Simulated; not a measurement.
**YTe: one atom moved over a plane**

The task, for YTe: map the energy of atom 2 (Te) over a plane.

Program: an electronic-structure code. Level of theory: DFT PBEsol, scalar-relativistic, plane waves, PAW. These are calculated values, not measurements.

### Step 1. The system as given

It takes space group Fm-3m (No. 225, cubic). Conventional cell: a = 6.095 Å, b = 6.095 Å, c = 6.095 Å, α = 90.00°, β = 90.00°, γ = 90.00°. Around Y (site symmetry m-3m) lie 6 Te at 3.05 Å. Around Te (site symmetry m-3m) lie 6 Y at 3.05 Å.

As a file:

```cif
data_structure
_symmetry_space_group_name_H-M 'P 1'
_symmetry_Int_Tables_number 1
_cell_length_a 4.3098
_cell_length_b 4.3098
_cell_length_c 4.3098
_cell_angle_alpha 60.000
_cell_angle_beta 60.000
_cell_angle_gamma 60.000
_cell_volume 56.61
loop_
_atom_site_label
_atom_site_type_symbol
_atom_site_fract_x
_atom_site_fract_y
_atom_site_fract_z
_atom_site_occupancy
Y1 Y 0.00000 0.00000 0.00000 1
Te1 Te 0.50000 0.50000 0.50000 1
```

No relaxation comes first: the listed cell is the starting point.

### Step 2. The undisturbed cell

input.yaml reads:

```yaml
crystal:
  lattice:
    - [0.0, 3.0475, 3.0475]
    - [3.0475, 0.0, 3.0475]
    - [3.0475, 3.0475, 0.0]
  atoms:
    - { symbol: "Y", position: [0.0, 0.0, 0.0] }
    - { symbol: Te, position: [0.5, 0.5, 0.5] }
basis:
  ecutwfc: 420
kpoints:
  mp_grid: { grid: [14, 14, 14] }
hamiltonian:
  xc: pbesol
scf:
  occupations: { method: gaussian, width: 0.15 }
output:
  forces: true
  stress: true
  eigenvalues: true
```

Started as:

```bash
$ dft run input.yaml --threads 1 --pin off --max-ram 2560MiB --backend cpu --events-out ev --progress --plain --runs-dir out
```

What it wrote, cut to the lines that bear on the results:

```text
Warning: RAYON_NUM_THREADS=1 ignored (pool sized by the plan → 1); use --threads N
[...]
Pseudopotentials: kind: paw
Pseudopotential: Y, paw, valence charge 11, recommended cutoff 420 eV (normal), Y.paw
Pseudopotential: Te, paw, valence charge 16, recommended cutoff 420 eV (normal), Te.paw
Functional definition: PBEsol
[...]
Crystal: 2 atoms, lattice volume = 56.606 Å³
Basis set: ecut = 420 eV, 1067 PW (Γ), exchange–correlation on 60×60×60 points (8 copies of the dense FFT grid, shifted against one another)
Bands: 18, of which v1, the nominal top of the filled ones, is band 14 counted from 1 (13 counted from 0)
Symmetry: 48 space group operations
Space group: Fm-3m (ITA 225), of the structure as read, at distance tolerance 3.8e-5 Å
k-points: 104 of 2744
[...]
SCF iter   1: F=—  HF=-10699.349265 eV  |F-HF|=—  |Δ(HF+E_count)|=         —  Δρ=2.51e-3  dr2=3.99e-3  ethr=1.77e-3  ⟨swp⟩=5.5  Hψ=9096  notcnv=0
[...]
SCF iter   6: F=-10699.346764 eV  HF=-10699.346764 eV  |F-HF|=7.68e-9  |Δ(HF+E_count)|=   2.39e-7  Δρ=1.01e-5  dr2=6.02e-8  ethr=3.70e-10  ⟨swp⟩=7.1  Hψ=12074  notcnv=0
[...]
SCF converged after 6 iterations
Free energy (F): -10699.346764 eV
[...]
E sigma→0 (E₀):  -10699.339714 eV
Entropy (-TS):   -0.014100 eV (-7.050 meV/atom)
Fermi energy:    12.198645 eV
[...]
--- Forces (eV/Å), atoms counted from 1 ---
  atom   1  Y     -0.00000000     0.00000000     0.00000000
  atom   2  Te     0.00000000    -0.00000000    -0.00000000
[...]
--- Stress (GPa, compression-positive) ---
       -0.479359       0.000000       0.000000
       -0.000000      -0.479359       0.000000
       -0.000000       0.000000      -0.479359
  P = ⅓ Tr σ = -0.4794 GPa (-4.794 kbar)
--- Band table (eV; the first three rows and the last of 104) ---
  k-point 0: bands = ["-31.4621", "-25.6058", "-25.6058", "-25.5777", "-25.5777", "-25.5777", "-11.4851", "-11.4851", "-11.4851", "-1.0764", "10.0026", "10.0026", "10.0026", "11.9261", "11.9261", "11.9261", "12.5426", "12.5426", "13.6295", "17.3977", "22.5904", "22.5904"]
[...]
```

Wall time 12 s (1 thread of Arm Neoverse N1, shared host); peak memory 0.39 GiB.

Reference values: F = -10699.3468 eV; pressure -0.48 GPa; largest force 0.000 eV/Å; gap on the mesh none (metal).

### Step 3. Setting up one atom moved over a plane

Atom 2 (Te) is moved by p along (1.000, 0.000, 0.000) and q along (0.000, 1.000, 0.000) (Å), all else fixed; its images in the other cells move with it. Points alike by symmetry are run once.

### Step 4. p = -0.300, q = -0.300

Changes to input.yaml since step 2:

```diff
@@ -7,3 +7,3 @@
     - { symbol: "Y", position: [0.0, 0.0, 0.0] }
-    - { symbol: Te, position: [0.5, 0.5, 0.5] }
+    - { symbol: Te, position: [0.5, 0.5, 0.4015586546] }
 basis:
```

Started as:

```bash
$ dft run input.yaml --threads 1 --pin off --max-ram 2560MiB --backend cpu --events-out ev --progress --plain --runs-dir out
```

What it wrote, cut to the lines that bear on the results:

```text
Warning: RAYON_NUM_THREADS=1 ignored (pool sized by the plan → 1); use --threads N
[...]
Pseudopotentials: kind: paw
Pseudopotential: Y, paw, valence charge 11, recommended cutoff 420 eV (normal), Y.paw
Pseudopotential: Te, paw, valence charge 16, recommended cutoff 420 eV (normal), Te.paw
Functional definition: PBEsol
[...]
Crystal: 2 atoms, lattice volume = 56.606 Å³
Basis set: ecut = 420 eV, 1067 PW (Γ), exchange–correlation on 60×60×60 points (8 copies of the dense FFT grid, shifted against one another)
Bands: 18, of which v1, the nominal top of the filled ones, is band 14 counted from 1 (13 counted from 0)
Symmetry: 4 space group operations
Space group: Imm2 (ITA 44), of the structure as read, at distance tolerance 3.8e-5 Å
k-points: 428 of 2744 (time reversal used)
[...]
SCF iter   1: F=—  HF=-10698.804396 eV  |F-HF|=—  |Δ(HF+E_count)|=         —  Δρ=2.56e-3  dr2=3.97e-3  ethr=1.77e-3  ⟨swp⟩=5.5  Hψ=38048  notcnv=0
[...]
SCF iter   7: F=-10698.801980 eV  HF=-10698.801980 eV  |F-HF|=5.36e-9  |Δ(HF+E_count)|=   5.38e-8  Δρ=3.82e-6  dr2=9.51e-9  ethr=3.70e-10  ⟨swp⟩=6.4  Hψ=33714  notcnv=0
[...]
SCF converged after 7 iterations
Free energy (F): -10698.801980 eV
[...]
E sigma→0 (E₀):  -10698.794987 eV
Entropy (-TS):   -0.013987 eV (-6.993 meV/atom)
Fermi energy:    12.101703 eV
[...]
--- Forces (eV/Å), atoms counted from 1 ---
  atom   1  Y     -1.87695408    -1.87695408     0.00000000
  atom   2  Te     1.87696927     1.87696927     0.00000000
[...]
--- Stress (GPa, compression-positive) ---
        7.363628      -2.445227       0.000000
       -2.445227       7.363628       0.000000
        0.000000       0.000000      -1.646531
  P = ⅓ Tr σ = 4.3602 GPa (43.602 kbar)
--- Band table (eV; the first three rows and the last of 428) ---
  k-point 0: bands = ["-31.3630", "-25.6470", "-25.6399", "-25.6145", "-25.6128", "-25.6088", "-11.4480", "-11.4362", "-11.3818", "-1.0926", "9.3477", "9.4060", "9.4713", "11.8773", "12.3656", "12.7431", "13.1640", "13.4505"]
[...]
```

Wall time 58 s (1 thread of Arm Neoverse N1, shared host); peak memory 0.68 GiB.

### Step 5. Point p = -0.300, q = 0.000

Changes to input.yaml since step 4:

```diff
@@ -7,3 +7,3 @@
     - { symbol: "Y", position: [0.0, 0.0, 0.0] }
-    - { symbol: Te, position: [0.5, 0.5, 0.4015586546] }
+    - { symbol: Te, position: [0.5492206727, 0.4507793273, 0.4507793273] }
 basis:
```

Started as:

```bash
$ dft run input.yaml --threads 1 --pin off --max-ram 2560MiB --backend cpu --events-out ev --progress --plain --runs-dir out
```

What it wrote, cut to the lines that bear on the results:

```text
[...]
SCF converged after 7 iterations
Free energy (F): -10699.056460 eV
[...]
E sigma→0 (E₀):  -10699.049016 eV
Entropy (-TS):   -0.014888 eV (-7.444 meV/atom)
Fermi energy:    12.141434 eV
[...]
--- Forces (eV/Å), atoms counted from 1 ---
  atom   1  Y     -2.12277345    -0.00000000     0.00000000
  atom   2  Te     2.12279428    -0.00000000     0.00000000
[...]
--- Stress (GPa, compression-positive) ---
        8.446949       0.000000       0.000000
        0.000000      -1.027810       0.000000
        0.000000       0.000000      -1.027810
  P = ⅓ Tr σ = 2.1304 GPa (21.304 kbar)
--- Band table (eV; the first three rows and the last of 244) ---
  k-point 0: bands = ["-31.4055", "-25.6283", "-25.6222", "-25.5957", "-25.5951", "-25.5951", "-11.4888", "-11.4280", "-11.4280", "-1.0820", "9.6206", "9.6634", "9.6634", "11.9808", "12.3354", "12.3354", "12.5960", "13.1709"]
[...]
```

Run time: 34 s. Hardware: 1 thread of Arm Neoverse N1, shared host; peak memory 0.53 GiB.

### Step 6. Point p = -0.300, q = -0.150

Changes to input.yaml since step 5:

```diff
@@ -7,3 +7,3 @@
     - { symbol: "Y", position: [0.0, 0.0, 0.0] }
-    - { symbol: Te, position: [0.5492206727, 0.4507793273, 0.4507793273] }
+    - { symbol: Te, position: [0.5246103363, 0.4753896637, 0.426168991] }
 basis:
```

Started as:

```bash
$ dft run input.yaml --threads 1 --pin off --max-ram 2560MiB --backend cpu --events-out ev --progress --plain --runs-dir out
```

What it wrote, cut to the lines that bear on the results:

```text
[...]
SCF converged after 6 iterations
Free energy (F): -10698.997822 eV
[...]
E sigma→0 (E₀):  -10698.990625 eV
Entropy (-TS):   -0.014394 eV (-7.197 meV/atom)
Fermi energy:    12.131879 eV
[...]
--- Forces (eV/Å), atoms counted from 1 ---
  atom   1  Y     -2.06227182    -0.80334813     0.00000000
  atom   2  Te     2.06230694     0.80334895     0.00000000
[...]
--- Stress (GPa, compression-positive) ---
        8.176675      -1.148334       0.000000
       -1.148334       1.020191       0.000000
        0.000000       0.000000      -1.202262
  P = ⅓ Tr σ = 2.6649 GPa (26.649 kbar)
--- Band table (eV; the first three rows and the last of 744) ---
  k-point 0: bands = ["-31.3946", "-25.6315", "-25.6256", "-25.5999", "-25.5982", "-25.5968", "-11.4774", "-11.4300", "-11.4161", "-1.0846", "9.5481", "9.5877", "9.6139", "11.9299", "12.3087", "12.4651", "12.8111", "13.2227"]
[...]
```

Run time: 1.7 min. Hardware: 1 thread of Arm Neoverse N1, shared host; peak memory 0.95 GiB.

### Step 7. p = -0.150, q = 0.000

Changes to input.yaml since step 6:

```diff
@@ -7,3 +7,3 @@
     - { symbol: "Y", position: [0.0, 0.0, 0.0] }
-    - { symbol: Te, position: [0.5246103363, 0.4753896637, 0.426168991] }
+    - { symbol: Te, position: [0.5246103363, 0.4753896637, 0.4753896637] }
 basis:
```

Started as:

```bash
$ dft run input.yaml --threads 1 --pin off --max-ram 2560MiB --backend cpu --events-out ev --progress --plain --runs-dir out
```

What it wrote, cut to the lines that bear on the results:

```text
Warning: RAYON_NUM_THREADS=1 ignored (pool sized by the plan → 1); use --threads N
[...]
Pseudopotentials: kind: paw
Pseudopotential: Y, paw, valence charge 11, recommended cutoff 420 eV (normal), Y.paw
Pseudopotential: Te, paw, valence charge 16, recommended cutoff 420 eV (normal), Te.paw
Functional definition: PBEsol
[...]
Crystal: 2 atoms, lattice volume = 56.606 Å³
Basis set: ecut = 420 eV, 1067 PW (Γ), exchange–correlation on 60×60×60 points (8 copies of the dense FFT grid, shifted against one another)
Bands: 18, of which v1, the nominal top of the filled ones, is band 14 counted from 1 (13 counted from 0)
Symmetry: 8 space group operations
Space group: I4mm (ITA 107), of the structure as read, at distance tolerance 3.8e-5 Å
k-points: 244 of 2744 (time reversal used)
[...]
SCF iter   1: F=—  HF=-10699.281805 eV  |F-HF|=—  |Δ(HF+E_count)|=         —  Δρ=2.49e-3  dr2=3.92e-3  ethr=1.77e-3  ⟨swp⟩=5.5  Hψ=21257  notcnv=0
[...]
SCF iter   6: F=-10699.279318 eV  HF=-10699.279318 eV  |F-HF|=2.07e-9  |Δ(HF+E_count)|=   1.83e-7  Δρ=8.35e-6  dr2=4.99e-8  ethr=3.70e-10  ⟨swp⟩=4.3  Hψ=22723  notcnv=0
[...]
SCF converged after 6 iterations
Free energy (F): -10699.279318 eV
[...]
E sigma→0 (E₀):  -10699.272165 eV
Entropy (-TS):   -0.014305 eV (-7.153 meV/atom)
Fermi energy:    12.183126 eV
[...]
--- Forces (eV/Å), atoms counted from 1 ---
  atom   1  Y     -0.92128269    -0.00000000     0.00000000
  atom   2  Te     0.92131698    -0.00000000     0.00000000
[...]
--- Stress (GPa, compression-positive) ---
        1.699405       0.000000       0.000000
        0.000000      -0.619905      -0.000000
        0.000000      -0.000000      -0.619905
  P = ⅓ Tr σ = 0.1532 GPa (1.532 kbar)
--- Band table (eV; the first three rows and the last of 244) ---
  k-point 0: bands = ["-31.4466", "-25.6104", "-25.6094", "-25.5817", "-25.5812", "-25.5812", "-11.4836", "-11.4698", "-11.4698", "-1.0780", "9.8864", "9.9064", "9.9064", "11.9403", "12.0408", "12.0408", "12.5566", "12.7250"]
[...]
```

Run time: 36 s. Hardware: 1 thread of Arm Neoverse N1, shared host; peak memory 0.52 GiB.

### Step 8. p = -0.150, q = -0.150

Changes to input.yaml since step 7:

```diff
@@ -7,3 +7,3 @@
     - { symbol: "Y", position: [0.0, 0.0, 0.0] }
-    - { symbol: Te, position: [0.5246103363, 0.4753896637, 0.4753896637] }
+    - { symbol: Te, position: [0.5, 0.5, 0.4507793273] }
 basis:
```

Started as:

```bash
$ dft run input.yaml --threads 1 --pin off --max-ram 2560MiB --backend cpu --events-out ev --progress --plain --runs-dir out
```

What it wrote, cut to the lines that bear on the results:

```text
Warning: RAYON_NUM_THREADS=1 ignored (pool sized by the plan → 1); use --threads N
[...]
Pseudopotentials: kind: paw
Pseudopotential: Y, paw, valence charge 11, recommended cutoff 420 eV (normal), Y.paw
Pseudopotential: Te, paw, valence charge 16, recommended cutoff 420 eV (normal), Te.paw
Functional definition: PBEsol
[...]
Crystal: 2 atoms, lattice volume = 56.606 Å³
Basis set: ecut = 420 eV, 1067 PW (Γ), exchange–correlation on 60×60×60 points (8 copies of the dense FFT grid, shifted against one another)
Bands: 18, of which v1, the nominal top of the filled ones, is band 14 counted from 1 (13 counted from 0)
Symmetry: 4 space group operations
Space group: Imm2 (ITA 44), of the structure as read, at distance tolerance 3.8e-5 Å
k-points: 428 of 2744 (time reversal used)
[...]
SCF iter   1: F=—  HF=-10699.216453 eV  |F-HF|=—  |Δ(HF+E_count)|=         —  Δρ=2.49e-3  dr2=3.91e-3  ethr=1.77e-3  ⟨swp⟩=5.5  Hψ=37354  notcnv=0
[...]
SCF iter   6: F=-10699.213951 eV  HF=-10699.213951 eV  |F-HF|=2.53e-8  |Δ(HF+E_count)|=   1.43e-7  Δρ=1.20e-5  dr2=8.75e-8  ethr=3.70e-10  ⟨swp⟩=5.3  Hψ=39266  notcnv=0
[...]
SCF converged after 6 iterations
Free energy (F): -10699.213951 eV
[...]
E sigma→0 (E₀):  -10699.206751 eV
Entropy (-TS):   -0.014399 eV (-7.200 meV/atom)
Fermi energy:    12.169822 eV
[...]
--- Forces (eV/Å), atoms counted from 1 ---
  atom   1  Y     -0.89258186    -0.89258186     0.00000000
  atom   2  Te     0.89260354     0.89260354     0.00000000
[...]
--- Stress (GPa, compression-positive) ---
        1.528812      -0.528300      -0.000000
       -0.528300       1.528812       0.000000
       -0.000000       0.000000      -0.773930
  P = ⅓ Tr σ = 0.7612 GPa (7.612 kbar)
--- Band table (eV; the first three rows and the last of 428) ---
  k-point 0: bands = ["-31.4327", "-25.6136", "-25.6126", "-25.5852", "-25.5839", "-25.5836", "-11.4734", "-11.4662", "-11.4557", "-1.0796", "9.7925", "9.8107", "9.8260", "11.9159", "12.1154", "12.1772", "12.6790", "12.8146"]
[...]
```

It took 57 s on 1 thread of Arm Neoverse N1, shared host; peak memory 0.68 GiB.

### Step 9. The scan collected

Energy above the undisturbed cell in eV/cell; points alike by symmetry are filled in, and a dash was not computed:

```
 p \ q  -0.300  -0.150  0.000  0.150  0.300
-0.300   0.545   0.349  0.290  0.349  0.545
-0.150   0.349   0.133  0.067  0.133  0.349
 0.000   0.290   0.067  0.000  0.067  0.290
 0.150   0.349   0.133  0.067  0.133  0.349
 0.300   0.545   0.349  0.290  0.349  0.545
```

Pressure in GPa:

```csv
p \ q,-0.300,-0.150,0.000,0.150,0.300
-0.300,4.4,2.7,2.1,2.7,4.4
-0.150,2.7,0.8,0.2,0.8,2.7
0.000,2.1,0.2,-0.5,0.2,2.1
0.150,2.7,0.8,0.2,0.8,2.7
0.300,4.4,2.7,2.1,2.7,4.4
```

### Step 10. Summary of results

```
                         quantity                                       value
                    highest point  0.545 eV/cell at (p, q) = (-0.300, -0.300)
lowest point away from the origin            0.067 eV/cell at (-0.150, 0.000)
```

What this shows: The undisturbed cell is the lowest computed point. The runs treat Te without spin-orbit coupling.
